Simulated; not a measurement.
# MgSn2O3: from a guess to a relaxed structure, part 2 of 3

The task: take a trial cell of MgSn2O3 to zero force and stress.

DFT PBE, scalar-relativistic, plane waves, PAW.

**3. A loose first relaxation**

Contents of input.yaml:

```yaml
crystal:
  lattice:
    - [2.62391248, 1.51491658, 4.34956934]
    - [-2.62391248, 1.51491658, 4.34956934]
    - [0.0, -3.02983315, 4.34956934]
  atoms:
    - { symbol: Mg, position: [0.5, 0.5, 0.5] }
    - { symbol: Sn, position: [0.87487203, 0.87487203, 0.87487203] }
    - { symbol: Sn, position: [0.12512797, 0.12512797, 0.12512797] }
    - { symbol: O, position: [0.0, 0.5, 0.5] }
    - { symbol: O, position: [0.5, 0.0, 0.5] }
    - { symbol: O, position: [0.5, 0.5, 0.0] }
basis:
  ecutwfc: 420
kpoints:
  mp_grid: { grid: [6, 6, 6] }
hamiltonian:
  xc: pbe
scf:
  occupations: { method: gaussian, width: 0.1 }
  lower_state_search: "off"
output:
  forces: true
  stress: true
  eigenvalues: true
relax:
  adjacent_minimum: "off"
  f_tol: 0.04
  max_steps: 70
  cell: { stress_tol: 0.4 }
```

On the command line:

```sh
$ dft run input.yaml --threads 1 --pin off --max-ram 2560MiB --backend cpu --events-out ev --progress --plain --runs-dir out
```

What it wrote:

```text
Warning: RAYON_NUM_THREADS=1 ignored (pool sized by the plan → 1); use --threads N
Engine: dft, aarch64-unknown-linux-gnu
Pseudopotentials: kind: paw
Pseudopotential: Mg, paw, valence charge 10, recommended cutoff 420 eV (normal), Mg.paw
Pseudopotential: Sn, paw, valence charge 14, recommended cutoff 420 eV (normal), Sn.paw
Pseudopotential: O, paw, valence charge 6, recommended cutoff 420 eV (normal), O.paw
Functional definition: PBE
  parameter kappa = 0.804
  parameter beta = 0.06672455060314922
  exchange = pbe_x(kappa = kappa, mu = beta*pi^2/3)
  correlation = pbe_c(beta = beta)
Crystal: 6 atoms, lattice volume = 103.737 Å³
Basis set: ecut = 420 eV, 2025 PW (Γ), exchange–correlation on 72×72×72 points (8 copies of the dense FFT grid, shifted against one another)
Bands: 34, of which v1, the nominal top of the filled ones, is band 28 counted from 1 (27 counted from 0)
Symmetry: 12 space group operations
Space group: R-3m (ITA 166), of the structure as read, at distance tolerance 4.7e-5 Å
k-points: 32 of 216
Non-local potential: Mg, projectors of the file, l = 0: 3, l = 1: 2, l = 2: 1
Non-local potential: Sn, projectors of the file, l = 0: 2, l = 1: 2, l = 2: 2, l = 3: 2
Non-local potential: O, projectors of the file, l = 0: 2, l = 1: 2, l = 2: 1
PAW form: soft (Blöchl's): semilocal exchange-correlation on the pseudo side does not see the compensation charge
PAW one-centre angular grid: Mg, 110 points (default); XC on 64 Gauss nodes
PAW one-centre angular grid: Sn, 590 points (default); XC on 64 Gauss nodes
PAW one-centre angular grid: O, 110 points (default); XC on 64 Gauss nodes
Initial density: superposition of atomic densities (neutral atoms: chi_scale 0, normalization atom), corrected by the library's trained network
Initial wavefunctions: pseudopotential atomic-orbital guess
Functional: x = pbe(κ = 0.804, μ = 0.2195149727645171), c = pbe(β = 0.06672455060314922)
SCF iter   1: F=—  HF=-15665.828426 eV  |F-HF|=—  |Δ(HF+E_count)|=         —  Δρ=5.92e-3  dr2=1.76e-2  ethr=1.77e-3  ⟨swp⟩=6.8  Hψ=4588  notcnv=0
preconditioner: auto → Kerker (q_TF=auto, 2.462 Å⁻¹)  [metal: Δε(μ)=0.010 eV  Ē_g=14.602 eV  σ=0.100 eV  W_gap=0.06  n_scr=26 (ndim 8)  ℏωp=25.3 eV  f_vac=0.000  D(μ)=7.51/eV (n_scr^D=64)]
SCF iter   2: F=—  HF=-15665.825512 eV  |F-HF|=—  |Δ(HF+E_count)|=   2.91e-3  Δρ=2.59e-3  dr2=4.86e-3  ethr=3.15e-5  ⟨swp⟩=2.1  Hψ=1656  notcnv=0
SCF iter   3: F=—  HF=-15665.824734 eV  |F-HF|=—  |Δ(HF+E_count)|=   7.78e-4  Δρ=4.28e-4  dr2=2.48e-4  ethr=8.67e-6  ⟨swp⟩=1.7  Hψ=1386  notcnv=0
SCF iter   4: F=—  HF=-15665.824728 eV  |F-HF|=—  |Δ(HF+E_count)|=   5.98e-6  Δρ=1.47e-4  dr2=2.48e-5  ethr=4.43e-7  ⟨swp⟩=2.3  Hψ=1837  notcnv=0
SCF iter   5: F=—  HF=-15665.824752 eV  |F-HF|=—  |Δ(HF+E_count)|=   2.37e-5  Δρ=4.63e-5  dr2=2.40e-6  ethr=4.43e-8  ⟨swp⟩=2.0  Hψ=1533  notcnv=0
SCF iter   6: F=—  HF=-15665.824751 eV  |F-HF|=—  |Δ(HF+E_count)|=   2.17e-7  Δρ=1.36e-5  dr2=3.52e-7  ethr=4.29e-9  ⟨swp⟩=2.4  Hψ=1865  notcnv=0
SCF iter   7: F=-15665.824751 eV  HF=-15665.824751 eV  |F-HF|=1.13e-8  |Δ(HF+E_count)|=   5.26e-8  Δρ=3.86e-6  dr2=2.48e-8  ethr=1.79e-10  ⟨swp⟩=7.2  Hψ=4807  notcnv=0
SCF 1 converged in 7 iterations: F = -15665.824751 eV  dr2 = 2.48e-8
relax step   1: F+E_penalty+E_count = -15665.82475126 eV  Δ(F+E_penalty+E_count) = +0.000e0 eV  max|allowed force component| = 7.303e-2 eV/Å  Δτ_max = 0.0000 Å  P = -10.301 GPa  Ω = 103.737 Å³  (7 SCF iters, dr2 threshold 1.00e-7 eV, accepted)
Crystal: 6 atoms, lattice volume = 97.946 Å³
Basis set: ecut = 420 eV, 1909 PW (Γ), exchange–correlation on 72×72×72 points (8 copies of the dense FFT grid, shifted against one another)
Initial density: handed on by an earlier stage of this run
Initial wavefunctions: those handed on with the density
iter 1 solved again at ethr=8.21e-4 eV; its pass at ethr=3.10e-3 eV (dr2=4.60e-1 eV) is discarded
SCF iter   1: F=—  HF=-15666.753462 eV  |F-HF|=—  |Δ(HF+E_count)|=         —  Δρ=2.42e-2  dr2=4.60e-1  ethr=8.21e-4  ⟨swp⟩=1.0  Hψ=5424  notcnv=0
preconditioner: auto → Kerker (q_TF=auto, 2.486 Å⁻¹)  [metal: Δε(μ)=0.036 eV  Ē_g=14.881 eV  σ=0.100 eV  W_gap=0.20  n_scr=26 (ndim 8)  ℏωp=26.0 eV  f_vac=0.000  D(μ)=8.69/eV (n_scr^D=112)]
SCF iter   2: F=—  HF=-15666.706867 eV  |F-HF|=—  |Δ(HF+E_count)|=   4.66e-2  Δρ=5.88e-3  dr2=5.39e-2  ethr=8.21e-4  ⟨swp⟩=1.0  Hψ=1088  notcnv=0
SCF iter   3: F=—  HF=-15666.700385 eV  |F-HF|=—  |Δ(HF+E_count)|=   6.48e-3  Δρ=1.93e-3  dr2=4.52e-3  ethr=9.63e-5  ⟨swp⟩=1.0  Hψ=1088  notcnv=0
SCF iter   4: F=—  HF=-15666.699543 eV  |F-HF|=—  |Δ(HF+E_count)|=   8.42e-4  Δρ=4.36e-4  dr2=9.79e-5  ethr=8.08e-6  ⟨swp⟩=2.2  Hψ=1520  notcnv=0
SCF iter   5: F=—  HF=-15666.699570 eV  |F-HF|=—  |Δ(HF+E_count)|=   2.67e-5  Δρ=1.46e-4  dr2=1.62e-5  ethr=1.75e-7  ⟨swp⟩=2.2  Hψ=1739  notcnv=0
SCF iter   6: F=—  HF=-15666.699569 eV  |F-HF|=—  |Δ(HF+E_count)|=   1.11e-6  Δρ=3.66e-5  dr2=1.61e-6  ethr=2.89e-8  ⟨swp⟩=2.0  Hψ=1680  notcnv=0
SCF iter   7: F=-15666.699569 eV  HF=-15666.699569 eV  |F-HF|=1.15e-7  |Δ(HF+E_count)|=   6.76e-8  Δρ=1.22e-5  dr2=1.98e-7  ethr=1.07e-9  ⟨swp⟩=7.0  Hψ=4933  notcnv=0
SCF 2 converged in 7 iterations: F = -15666.699569 eV  dr2 = 1.98e-7
relax step   2: F+E_penalty+E_count = -15666.69956860 eV  Δ(F+E_penalty+E_count) = -8.748e-1 eV  max|allowed force component| = 4.904e-2 eV/Å  Δτ_max = 0.0044 Å  P = -8.431 GPa  Ω = 97.946 Å³  energy of the carried Pulay correction = +1.384e-2 eV  (7 SCF iters, dr2 threshold 6.00e-7 eV, accepted)
Crystal: 6 atoms, lattice volume = 93.634 Å³
Basis set: ecut = 420 eV, 1831 PW (Γ), exchange–correlation on 72×72×72 points (8 copies of the dense FFT grid, shifted against one another)
iter 1 solved again at ethr=1.90e-3 eV; its pass at ethr=3.10e-3 eV (dr2=1.06e0 eV) is discarded
SCF iter   1: F=—  HF=-15667.827061 eV  |F-HF|=—  |Δ(HF+E_count)|=         —  Δρ=3.28e-2  dr2=1.06e0  ethr=1.90e-3  ⟨swp⟩=1.0  Hψ=5465  notcnv=0
preconditioner: auto → Kerker (q_TF=auto, 2.504 Å⁻¹)  [metal: Δε(μ)=0.005 eV  Ē_g=15.185 eV  σ=0.100 eV  W_gap=0.03  n_scr=20 (ndim 8)  ℏωp=26.6 eV  f_vac=0.000  D(μ)=6.36/eV (n_scr^D=64)]
SCF iter   2: F=—  HF=-15667.722166 eV  |F-HF|=—  |Δ(HF+E_count)|=   1.05e-1  Δρ=1.05e-2  dr2=1.78e-1  ethr=1.90e-3  ⟨swp⟩=1.4  Hψ=1109  notcnv=0
SCF iter   3: F=—  HF=-15667.700980 eV  |F-HF|=—  |Δ(HF+E_count)|=   2.12e-2  Δρ=2.91e-3  dr2=6.79e-3  ethr=3.17e-4  ⟨swp⟩=1.0  Hψ=1112  notcnv=0
SCF iter   4: F=—  HF=-15667.699754 eV  |F-HF|=—  |Δ(HF+E_count)|=   1.23e-3  Δρ=8.46e-4  dr2=5.38e-4  ethr=1.21e-5  ⟨swp⟩=2.5  Hψ=1859  notcnv=0
SCF iter   5: F=—  HF=-15667.699722 eV  |F-HF|=—  |Δ(HF+E_count)|=   3.27e-5  Δρ=2.49e-4  dr2=4.05e-5  ethr=9.62e-7  ⟨swp⟩=1.0  Hψ=1067  notcnv=0
SCF iter   6: F=—  HF=-15667.699724 eV  |F-HF|=—  |Δ(HF+E_count)|=   2.85e-6  Δρ=7.77e-5  dr2=4.64e-6  ethr=7.23e-8  ⟨swp⟩=2.7  Hψ=1889  notcnv=0
SCF iter   7: F=-15667.699724 eV  HF=-15667.699724 eV  |F-HF|=2.29e-7  |Δ(HF+E_count)|=   1.24e-7  Δρ=1.48e-5  dr2=3.16e-7  ethr=1.07e-9  ⟨swp⟩=8.5  Hψ=5152  notcnv=0
SCF 3 converged in 7 iterations: F = -15667.699724 eV  dr2 = 3.16e-7
relax step   3: F+E_penalty+E_count = -15667.69972410 eV  Δ(F+E_penalty+E_count) = -1.000e0 eV  max|allowed force component| = 5.176e-1 eV/Å  Δτ_max = 0.0039 Å  P = -6.968 GPa  Ω = 93.634 Å³  energy of the carried Pulay correction = +2.468e-2 eV  (7 SCF iters, dr2 threshold 6.00e-7 eV, accepted)
[... from here on, the SCF cycles and remarks between the steps are left out ...]
relax step   4: F+E_penalty+E_count = -15668.90209084 eV  Δ(F+E_penalty+E_count) = -1.202e0 eV  max|allowed force component| = 1.486e0 eV/Å  Δτ_max = 0.0247 Å  P = -5.539 GPa  Ω = 89.962 Å³  energy of the carried Pulay correction = +3.429e-2 eV  (8 SCF iters, dr2 threshold 6.00e-7 eV, accepted)
relax step   5: F+E_penalty+E_count = -15670.42836421 eV  Δ(F+E_penalty+E_count) = -1.526e0 eV  max|allowed force component| = 2.624e0 eV/Å  Δτ_max = 0.0590 Å  P = -4.113 GPa  Ω = 86.666 Å³  energy of the carried Pulay correction = +4.323e-2 eV  (7 SCF iters, dr2 threshold 6.00e-7 eV, accepted)
relax step   6: F+E_penalty+E_count = -15672.36111479 eV  Δ(F+E_penalty+E_count) = -1.933e0 eV  max|allowed force component| = 3.591e0 eV/Å  Δτ_max = 0.1002 Å  P = -2.978 GPa  Ω = 84.431 Å³  energy of the carried Pulay correction = +4.947e-2 eV  (7 SCF iters, dr2 threshold 6.00e-7 eV, accepted)
relax step   7: F+E_penalty+E_count = -15674.08729023 eV  Δ(F+E_penalty+E_count) = -1.726e0 eV  max|allowed force component| = 3.614e0 eV/Å  Δτ_max = 0.1281 Å  P = +1.782 GPa  Ω = 81.303 Å³  energy of the carried Pulay correction = +5.846e-2 eV  (6 SCF iters, dr2 threshold 6.00e-7 eV, accepted)
relax step   8: F+E_penalty+E_count = -15675.18854693 eV  Δ(F+E_penalty+E_count) = -1.101e0 eV  max|allowed force component| = 1.693e0 eV/Å  Δτ_max = 0.1952 Å  P = +9.620 GPa  Ω = 79.243 Å³  energy of the carried Pulay correction = +6.455e-2 eV  (6 SCF iters, dr2 threshold 6.00e-7 eV, accepted)
relax step   9: F+E_penalty+E_count = -15675.50769157 eV  Δ(F+E_penalty+E_count) = -3.191e-1 eV  max|allowed force component| = 1.079e0 eV/Å  Δτ_max = 0.0916 Å  P = +0.492 GPa  Ω = 86.655 Å³  energy of the carried Pulay correction = +4.326e-2 eV  (6 SCF iters, dr2 threshold 6.00e-7 eV, accepted)
relax step  10: F+E_penalty+E_count = -15675.66594340 eV  Δ(F+E_penalty+E_count) = -1.583e-1 eV  max|allowed force component| = 2.767e-1 eV/Å  Δτ_max = 0.1046 Å  P = +0.980 GPa  Ω = 87.577 Å³  energy of the carried Pulay correction = +4.073e-2 eV  (7 SCF iters, dr2 threshold 6.00e-7 eV, accepted)
relax step  11: F+E_penalty+E_count = -15675.68322976 eV  Δ(F+E_penalty+E_count) = -1.729e-2 eV  max|allowed force component| = 3.239e-2 eV/Å  Δτ_max = 0.0509 Å  P = +0.383 GPa  Ω = 88.940 Å³  energy of the carried Pulay correction = +3.703e-2 eV  (6 SCF iters, dr2 threshold 6.00e-7 eV, accepted)
relax step  12: F+E_penalty+E_count = -15675.68315461 eV  Δ(F+E_penalty+E_count) = +7.515e-5 eV  max|allowed force component| = 1.881e-2 eV/Å  Δτ_max = 0.0142 Å  P = -0.062 GPa  Ω = 89.543 Å³  energy of the carried Pulay correction = +3.540e-2 eV  (6 SCF iters, dr2 threshold 6.00e-7 eV, accepted)
relax step  13: F+E_penalty+E_count = -15675.78870507 eV  Δ(F+E_penalty+E_count) = -1.056e-1 eV  max|allowed force component| = 1.484e-2 eV/Å  Δτ_max = 0.0000 Å  P = +1.295 GPa  Ω = 89.543 Å³  stress off target by 2.10e0 GPa  SCF on the basis re-selected at this cell (its energy is not comparable with the rows above)  (6 SCF iters)
relax step  14: F+E_penalty+E_count = -15675.79598179 eV  Δ(F+E_penalty+E_count) = -7.277e-3 eV  max|allowed force component| = 1.258e-2 eV/Å  Δτ_max = 0.0057 Å  P = +0.223 GPa  Ω = 90.791 Å³  energy of the carried Pulay correction = -3.796e-3 eV  (6 SCF iters, dr2 threshold 6.00e-7 eV, accepted)
relax step  15: F+E_penalty+E_count = -15675.80016056 eV  Δ(F+E_penalty+E_count) = -4.179e-3 eV  max|allowed force component| = 1.230e-2 eV/Å  Δτ_max = 0.0000 Å  P = +0.296 GPa  Ω = 90.791 Å³  stress off target by 4.04e-1 GPa  SCF on the basis re-selected at this cell (its energy is not comparable with the rows above)  (6 SCF iters)
relax step  16: F+E_penalty+E_count = -15675.79947971 eV  Δ(F+E_penalty+E_count) = +6.808e-4 eV  max|allowed force component| = 1.580e-2 eV/Å  Δτ_max = 0.0005 Å  P = -0.066 GPa  Ω = 91.142 Å³  energy of the carried Pulay correction = -1.066e-3 eV  (6 SCF iters, dr2 threshold 4.08e-7 eV, accepted)
iter 1 solved again at ethr=3.46e-8 eV; its pass at ethr=3.10e-3 eV (dr2=1.94e-5 eV) is discarded
SCF iter   1: F=—  HF=-15675.800669 eV  |F-HF|=—  |Δ(HF+E_count)|=         —  Δρ=3.90e-5  dr2=1.67e-7  ethr=3.46e-8  ⟨swp⟩=4.0  Hψ=8059  notcnv=0
preconditioner: auto → Resta (q_TF=auto, 2.516 Å⁻¹)  ε∞=3.4  [insulator: Δε(μ)=0.343 eV  Ē_g=17.282 eV  σ=0.100 eV  W_gap=0.98  n_scr=20 (ndim 8)  ℏωp=26.9 eV  f_vac=0.000  D(μ)=0.01/eV (n_scr^D=0)  ε∞_Penn≈3.4]
SCF iter   2: F=—  HF=-15675.800515 eV  |F-HF|=—  |Δ(HF+E_count)|=   1.54e-4  Δρ=1.87e-5  dr2=3.10e-8  ethr=2.99e-10  ⟨swp⟩=2.0  Hψ=1985  notcnv=0
SCF iter   3: F=—  HF=-15675.800516 eV  |F-HF|=—  |Δ(HF+E_count)|=   1.39e-6  Δρ=8.23e-6  dr2=7.19e-9  ethr=5.53e-11  ⟨swp⟩=2.0  Hψ=1790  notcnv=0
iter 4 did not close the SCF: its close was put off for the readings that it lacked (scf_convergence_deferred on its scf_iter line)
SCF iter   4: F=-15675.800516 eV  HF=-15675.800516 eV  |F-HF|=8.19e-11  |Δ(HF+E_count)|=   3.10e-7  Δρ=4.44e-7  dr2=8.82e-11  ethr=1.28e-11  ⟨swp⟩=2.0  Hψ=1536  notcnv=0
iter 5 did not close the SCF: its close was put off for the readings that it lacked (scf_convergence_deferred on its scf_iter line)
SCF iter   5: F=-15675.800516 eV  HF=-15675.800516 eV  |F-HF|=1.82e-11  |Δ(HF+E_count)|=  9.28e-11  Δρ=1.14e-7  dr2=1.75e-11  ethr=1.00e-12  ⟨swp⟩=1.0  Hψ=1089  notcnv=0
iter 6 did not close the SCF: its close was put off for the readings that it lacked (scf_convergence_deferred on its scf_iter line)
SCF iter   6: F=-15675.800516 eV  HF=-15675.800516 eV  |F-HF|=3.64e-12  |Δ(HF+E_count)|=  2.91e-11  Δρ=3.31e-8  dr2=7.16e-13  ethr=1.00e-12  ⟨swp⟩=1.0  Hψ=1088  notcnv=0
iter 7 did not close the SCF: its close was put off for the readings that it lacked (scf_convergence_deferred on its scf_iter line)
SCF iter   7: F=-15675.800516 eV  HF=-15675.800516 eV  |F-HF|=7.28e-12  |Δ(HF+E_count)|=  3.64e-12  Δρ=7.73e-9  dr2=5.20e-14  ethr=1.00e-12  ⟨swp⟩=1.0  Hψ=1088  notcnv=0
SCF iter   8: F=-15675.800516 eV  HF=-15675.800516 eV  |F-HF|=9.09e-12  |Δ(HF+E_count)|=  5.46e-12  Δρ=2.57e-9  dr2=3.69e-15  ethr=1.00e-12  ⟨swp⟩=1.0  Hψ=2304  notcnv=0
SCF 17 converged in 8 iterations: F = -15675.800516 eV  dr2 = 3.69e-15
relax step  17: F+E_penalty+E_count = -15675.80051639 eV  Δ(F+E_penalty+E_count) = -1.037e-3 eV  max|allowed force component| = 1.588e-2 eV/Å  Δτ_max = 0.0000 Å  P = -0.058 GPa  Ω = 91.142 Å³  stress off target by 1.27e-1 GPa  SCF on the basis re-selected at this cell (its energy is not comparable with the rows above)  (8 SCF iters)
basis re-selected at this cell: Δ(F+E_penalty+E_count) = -1.037e-3 eV, ΔP = +0.008 GPa vs the last step (what re-selecting the basis moved, of the pressure what is left beyond the Pulay correction that the steps carried, after the strain that the cell walked since its last selection, with what the two solves' SCF thresholds leave and, on support functions, any second-order correction that the steps lacked; it is no measure of the basis error at this ecutwfc). This SCF's stress stands 1.27e-1 GPa from its target on what of the cell is left free (relax.cell.stress_tol is 4.00e-1 GPa) and its largest allowed force component is 1.59e-2 eV/Å (relax.f_tol is 4.00e-2 eV/Å): within both
SCF converged after 8 iterations
Free energy (F): -15675.800516 eV
Harris-Foulkes:  -15675.800516 eV  (|F-HF|=9.09e-12)
Internal energy: -15675.800478 eV  (E = F + TS)
E sigma→0 (E₀):  -15675.800497 eV
Entropy (-TS):   -0.000039 eV (-0.006 meV/atom)
Fermi energy:    10.163977 eV
--- Per-component energies (eV) ---
  E_band       = -502.988210
  E_kinetic    = 973.460828
  E_local      = -4169.289273  (includes V_loc(G=0)·N_el)
  E_nonlocal   = 174.153249
  E_hartree    = 1936.970752
  E_xc         = -1017.595877
  E_vxc        = -514.265903  (∫ρ·V_xc dr)
  E_paw        = -9036.210670  (= ΣΔE_a)
  E_vpaw       = -840.995851  (= ΣTr[D̂ρ^β])
  E_aug_tail   = 0.007238  (compensation charges beyond the density's cutoff)
  E_ewald      = -4537.296725
  E_smearing   = -0.000039  (= −TS)
  E_closure    = -0.000000  (closes the sum)
  Σ components = -15675.800516   (vs F -15675.800516, Δ=0.00e0)
--- Forces (eV/Å), atoms counted from 1 ---
  atom   1  Mg     0.00000000    -0.00000000     0.00000000
  atom   2  Sn     0.00000000    -0.00000000    -0.01588304
  atom   3  Sn     0.00000000     0.00000000     0.01588304
  atom   4  O     -0.00000000     0.00000000    -0.00000000
  atom   5  O      0.00000000     0.00000000    -0.00000000
  atom   6  O      0.00000000     0.00000000     0.00000000
  max |Σ_I F_I| component: 1.85e-17 eV/Å
--- Stress (GPa, compression-positive) ---
       -0.023494       0.000000       0.000000
        0.000000      -0.023494      -0.000000
       -0.000000      -0.000000      -0.127388
  P = ⅓ Tr σ = -0.0581 GPa (-0.581 kbar)
--- Band table (eV; the first three rows and the last of 32) ---
  k-point 0: bands = ["-66.3868", "-33.1448", "-33.1409", "-33.1409", "-12.0709", "-12.0709", "-11.8680", "-11.8680", "-11.8497", "-11.8316", "-11.8316", "-11.8168", "-11.8168", "-11.7348", "-9.5332", "-8.0075", "-8.0075", "0.9816", "3.1290", "4.7466", "4.7466", "5.3923", "5.3923", "5.6177", "7.0219", "7.0219", "7.3289", "10.0014", "10.3444", "10.3444", "11.9378", "13.4590", "15.1474", "15.1474"]
  k-point 1: bands = ["-66.3868", "-33.1449", "-33.1409", "-33.1409", "-12.0780", "-12.0613", "-11.8924", "-11.8835", "-11.8429", "-11.8277", "-11.8272", "-11.8123", "-11.8051", "-11.7367", "-9.4463", "-8.1039", "-7.9891", "1.0690", "3.0332", "4.6643", "4.8964", "5.1632", "5.3930", "5.6480", "6.9463", "6.9513", "7.2373", "8.9924", "10.8348", "11.2737", "12.4000", "13.8143", "14.9706", "15.0909"]
  k-point 2: bands = ["-66.3868", "-33.1450", "-33.1411", "-33.1408", "-12.0921", "-12.0345", "-11.9358", "-11.9047", "-11.8390", "-11.8237", "-11.8165", "-11.8028", "-11.7932", "-11.7399", "-9.2203", "-8.3489", "-7.9521", "1.2342", "3.0316", "4.4353", "4.4765", "5.0804", "5.5548", "5.8985", "6.6655", "6.8563", "7.1807", "8.1294", "11.9066", "12.0870", "12.8332", "14.5008", "14.8564", "15.4030"]
  k-point 31: bands = ["-66.3867", "-33.1455", "-33.1412", "-33.1412", "-12.0957", "-12.0957", "-11.8991", "-11.8991", "-11.8088", "-11.8063", "-11.8063", "-11.8002", "-11.8002", "-11.7908", "-9.1189", "-8.0310", "-8.0310", "0.0249", "3.0831", "3.7328", "3.7328", "4.8248", "6.3225", "6.3225", "6.8867", "6.8867", "7.6446", "9.4421", "11.1837", "12.9648", "12.9648", "13.0941", "13.0941", "17.1661"]
--- Relaxed structure (14 steps of the walk, 14 accepted, 3 SCFs on fresh bases) ---
  F+E_penalty+E_count = -15675.80051639 eV   max|allowed force component| = 1.588e-2 eV/Å   (the final SCF, on the basis selected at the relaxed cell)
  cell:  # Å, volume = 91.1416 Å³
    - [2.9506618556892277, 1.7035654178276856, 3.021947984050342]
    - [-2.9506618556892277, 1.7035654178276856, 3.021947984050342]
    - [5.58832741041614e-35, -3.4071308321815232, 3.021947986008657]
  atoms:
    - { symbol: Mg, position: [0.5000000000000001, 0.5000000000000001, 0.5000000000000002] }
    - { symbol: Sn, position: [0.8156024597779549, 0.8156024597779549, 0.8156024597779549] }
    - { symbol: Sn, position: [0.1843975402220452, 0.1843975402220452, 0.18439754022204524] }
    - { symbol: O, position: [-5.551115123125783e-17, 0.5, 0.5] }
    - { symbol: O, position: [0.5, -5.551115123125783e-17, 0.5] }
    - { symbol: O, position: [0.5, 0.5, 0.0] }
```

Wall time 2.2 min (1 thread of Arm Neoverse V1, shared host); peak memory 0.43 GiB.

Step by step:

```
step  E - E(step 1) (eV/cell)  largest force component (eV/Å)  pressure (GPa)  volume (Å³)
   1                   0.0000                          0.0730          -10.30       103.74
   2                  -0.8748                          0.0490           -8.43        97.95
   3                  -1.8750                          0.5176           -6.97        93.63
   4                  -3.0773                          1.4864           -5.54        89.96
   5                  -4.6036                          2.6237           -4.11        86.67
   6                  -6.5364                          3.5915           -2.98        84.43
   7                  -8.2625                          3.6141            1.78        81.30
   8                  -9.3638                          1.6928            9.62        79.24
   9                  -9.6829                          1.0793            0.49        86.66
  10                  -9.8412                          0.2767            0.98        87.58
  11                  -9.8585                          0.0324            0.38        88.94
  12                  -9.8584                          0.0188           -0.06        89.54
  13                  -9.9640                          0.0148            1.29        89.54
  14                  -9.9712                          0.0126            0.22        90.79
  15                  -9.9754                          0.0123            0.30        90.79
  16                  -9.9747                          0.0158           -0.07        91.14
  17                  -9.9758                          0.0159           -0.06        91.14
```

Step 1 is the start. Steps 13, 15, 17 each repeat the geometry before them on a plane-wave basis chosen anew, so the energy can jump there without any move.

Lengths and angles in the start's conventional setting:

|  | before | after | change |
| --- | --- | --- | --- |
| a (Å) | 5.248 | 5.901 | +12.5 % |
| b (Å) | 5.248 | 5.901 | +12.5 % |
| c (Å) | 13.049 | 9.066 | -30.5 % |
| volume (Å³/atom) | 17.29 | 15.19 | -12.1 % |
| shortest distance (Å) | 2.624 | 2.174 | -17.2 % |
| space group (0.01 Å) | R-3m | R-3m | same |

The run keeps the 12 symmetry operations of the start, so it could not have lowered the symmetry.

(Part 2 of 3 ends here.)
